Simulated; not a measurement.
# C2H5BN2: inputs that go wrong

Aim: try 3 inputs for C2H5BN2 as typed, read how each ends, and find what has to change.

Computed with an electronic-structure code, Gaussian basis. Level: the settings change from run to run.

### Step 1. The molecule

An earlier PBE0-D4 in a triple-zeta def2 set relaxation fixed the geometry.

SMILES `NC1=NCB1`, 10 atoms, charge 0, spin multiplicity 1.

Atoms are counted from 1 here; the program's logs count them from 0.

Bond lengths: N1–C2 1.328 Å, N1–H6 1.007 Å, N1–H7 1.002 Å, C2–N3 1.321 Å, C2–B5 1.509 Å, N3–C4 1.500 Å, C4–B5 1.556 Å, C4–H8 1.089 Å, C4–H9 1.087 Å, B5–H10 1.194 Å. Angles: C2–N1–H6 119.7°, C2–N1–H7 120.2°, H6–N1–H7 118.6°, N1–C2–N3 126.6°, N1–C2–B5 149.8°, N3–C2–B5 79.3°, C2–N3–C4 99.8°, N3–C4–B5 72.7°, N3–C4–H8 113.1°, N3–C4–H9 111.8°, B5–C4–H8 119.9°, B5–C4–H9 120.8°, H8–C4–H9 111.8°, C2–B5–C4 89.6°, C2–B5–H10 127.7°, C4–B5–H10 131.6°.

### Step 2. Try 1

Input file in.yaml:

```yaml
crystal:
  periodic: [false, false, false]
  atoms:
    - {symbol: N, position_ang: [0.384095, -1.556978, -1.054450]}
    - {symbol: C, position_ang: [0.194038, -0.472869, -0.312104]}
    - {symbol: N, position_ang: [-0.960415, -0.029884, 0.153471]}
    - {symbol: C, position_ang: [-0.464045, 0.911928, 1.209684]}
    - {symbol: B, position_ang: [0.561541, 0.947807, 0.039622]}
    - {symbol: H, position_ang: [-0.399385, -2.145750, -1.287811]}
    - {symbol: H, position_ang: [1.244230, -1.682288, -1.553561]}
    - {symbol: H, position_ang: [-1.129440, 1.758376, 1.374910]}
    - {symbol: H, position_ang: [-0.232890, 0.394346, 2.136596]}
    - {symbol: H, position_ang: [0.885471, 1.824009, -0.703357]}
basis:
  gaussian: {orbitals: "6-311G**"}
hamiltonian: {xc: {name: revPBE}, dispersion: d3bj}
output: {forces: true}
```

On the command line:

```bash
dft run in.yaml --threads 2 --pin off --events-out ev --progress --plain --max-ram 4352MiB
```

The program printed:

```text
Error: <dir> can't be read: No such file or directory (os error 2)
```

Run time: 0.05 s. Hardware: 2 threads of Arm Neoverse V1, shared host.

What is wrong: The program refused the input before any cycle. It says: «<dir> can't be read: No such file or directory (os error 2)» No basis of that name is known. Remedy: choose a basis that the program's library holds for every element.

### Step 3. Try 2

Input file in.yaml:

```yaml
crystal:
  periodic: [false, false, false]
  atoms:
    - {symbol: N, position_ang: [0.353367, -1.432420, -0.970094]}
    - {symbol: C, position_ang: [0.178515, -0.435040, -0.287136]}
    - {symbol: N, position_ang: [-0.883582, -0.027493, 0.141193]}
    - {symbol: C, position_ang: [-0.426921, 0.838974, 1.112909]}
    - {symbol: B, position_ang: [0.516618, 0.871983, 0.036452]}
    - {symbol: H, position_ang: [-0.367434, -1.974090, -1.184786]}
    - {symbol: H, position_ang: [1.144691, -1.547705, -1.429276]}
    - {symbol: H, position_ang: [-1.039085, 1.617706, 1.264917]}
    - {symbol: H, position_ang: [-0.214259, 0.362798, 1.965668]}
    - {symbol: H, position_ang: [0.814633, 1.678088, -0.647088]}
basis:
  gaussian: {orbitals: def2-mTZVPP}
hamiltonian: {xc: {name: HF}}
correlation: {active_space: {window: {electrons: 3, orbitals: 2}}}
scf: {lower_state_search: light}
```

The command is unchanged.

The program printed:

```text
Functional definition: HF
  name "HF"
  cite "Fock, Z. Phys. 61, 126 (1930) doi:10.1007/BF01340294"
  parent pbe
  exchange = exact_x
  correlation = 0
1185 factors; integrals over basis functions are off by at most 1.3e-3 eV
mean field evaluation 1: about -5768.8582 eV, gradient 4.2e1 eV
mean field evaluation 2: about -5768.9710 eV, gradient 4.2e1 eV
mean field evaluation 4: about -5772.9344 eV, gradient 5.3e0 eV
mean field evaluation 8: about -5773.0081 eV, gradient 3.1e-1 eV
mean field -5773.00876959 eV, -212.1541591965 hartree, gradient 9.4e-6 eV, S^2 0.000000; 0 other end points of the search recorded, 0 dependent functions left out
reference -5773.00876959 eV, -212.1541591965 hartree; 18, 18 occupied and 112, 112 virtual orbitals, 1185 factors
Error: 3 electrons in 2 orbitals form no window around the highest filled level of the reference
```

It took 1.1 s on 2 threads of Arm Neoverse V1, shared host.

Diagnosis: The run stopped with an error. The active space doesn't fit the electrons. Its coordinates are also moved off the relaxed structure. Cure: choose a window whose electrons and orbitals fit the reference.

### Step 4. Try 3

Input file in.yaml:

```yaml
crystal:
  periodic: [false, false, false]
  atoms:
    - {symbol: N, position_ang: [0.460017, -1.604387, -1.001952]}
    - {symbol: C, position_ang: [0.240635, -0.409441, -0.282545]}
    - {symbol: N, position_ang: [-0.934707, 0.163525, 0.250055]}
    - {symbol: C, position_ang: [-0.485347, 0.927269, 1.074703]}
    - {symbol: B, position_ang: [0.574144, 0.955514, 0.045340]}
    - {symbol: H, position_ang: [-0.385796, -2.087953, -1.163722]}
    - {symbol: H, position_ang: [1.210341, -1.690056, -1.567578]}
    - {symbol: H, position_ang: [-1.194395, 1.762620, 1.352592]}
    - {symbol: H, position_ang: [-0.113231, 0.356976, 2.034980]}
    - {symbol: H, position_ang: [0.790093, 1.697449, -0.673994]}
basis:
  gaussian: {orbitals: def2-TZVPP, point_charges: [{charge: 2.00, position_ang: [4.397, 0.956, -0.632]}]}
hamiltonian: {xc: {name: PBE0}, dispersion: d2}
scf: {lower_state_search: full}
```

Same command.

The program printed:

```text
Error: YAML parse error: error: line 16 column 45: hamiltonian.dispersion: `d2` is not `none`, `rvv10`, `d3bj`, `d3bjatm`, `d4` or a map `{method: …, s8: …, a1: …, a2_bohr: …}` (numbers without units, a2 in bohr) or `{method: …, functional: …}`
  --> <input>:16:45
   |
14 | basis:
15 |   gaussian: {orbitals: def2-TZVPP, point_charges: [{charge: 2.00, position_ang: [4.397, 0.956, -0.632]}]}
16 | hamiltonian: {xc: {name: PBE0}, dispersion: d2}
   |                                             ^ hamiltonian.dispersion: `d2` is not `none`, `rvv10`, `d3bj`, `d3bjatm`, `d4` or a map `{method: …, s8: …, a1: …, a2_bohr: …}` (numbers without units, a2 in bohr) or `{method: …, functional: …}`
17 | scf: {lower_state_search: full}
   |
```

Wall time 0.05 s (2 threads of Arm Neoverse V1, shared host).

**Diagnosis.** The program refused the input. d2 isn't among the dispersion terms that the program offers. Its coordinates are also moved off the relaxed structure. 

### Step 5. How the tries ended

| try | level | ended | cause | time |
| --- | --- | --- | --- | --- |
| 1 | revPBE/6-311G** | refused | no basis of that name is known | 0.05 s |
| 2 | HF/def2-mTZVPP | stopped by an error | the active space doesn't fit the electrons | 1.1 s |
| 3 | PBE0/def2-TZVPP | refused | d2 isn't among the dispersion terms that the program offers | 0.05 s |

**Reading.** 2 refused, 1 stopped by an error. A refusal costs next to no computing time.
